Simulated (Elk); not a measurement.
KBr under changes of volume

One of the cells (35.937 Å³/atom); the others are scaled copies at fixed shape and fractional positions:

```
Br K
1.0
     0.00000    3.30000    3.30000
     3.30000    0.00000    3.30000
     3.30000    3.30000    0.00000
Br K
1 1
Direct
  0.50000 0.50000 0.50000
  0.00000 0.00000 0.00000
```

* Program: Elk 11.2.3 (patched build)
* Functional: LDA
* Potentials or basis: APW+lo converged
* rgkmax: 10
* k mesh: 7 × 7 × 7
* Occupations: fermi-dirac, width 0.05 eV
* Spin: no spin polarisation

| volume (Å³/atom) | energy over the lowest point (meV/atom) | gap on the mesh (eV) |
| --- | --- | --- |
| 33.781 | 0.00 | 4.20 |
| 34.500 | 4.31 | 4.14 |
| 35.218 | ? | ? |
| 35.937 | 16.80 | 4.03 |
| 36.656 | 24.67 | 3.98 |
| 37.374 | 33.44 | 3.93 |
| 38.093 | 42.98 | 3.89 |

Problem. What does the run at 35.218 Å³/atom give?

Solution. Energy over the lowest point 9.96 meV/atom; gap on the mesh 4.08 eV.

Worked out: A Birch-Murnaghan fit of order 3 (a polynomial in V^(-2/3)) to the other rows has no minimum within the range. It gives 9.96 meV/atom at 35.218 Å³/atom, against the run's 9.96. A straight line through the other rows of the gap, of slope -2.6 eV per unit of ln V (its deformation potential), gives 4.09 eV, against the run's 4.08.

Energies are extrapolated to zero smearing.


Spin-orbit coupling on Br is left out.

Timing: 7 timed runs behind this (LDA equation of state; inputs of 2 atoms) took 43 to 52 s of wall time each (median 49 s), on 2 threads of Arm Neoverse V2. Launch command: `OMP_NUM_THREADS=2 elk`. The hosts were shared with other jobs, which can slow a run.
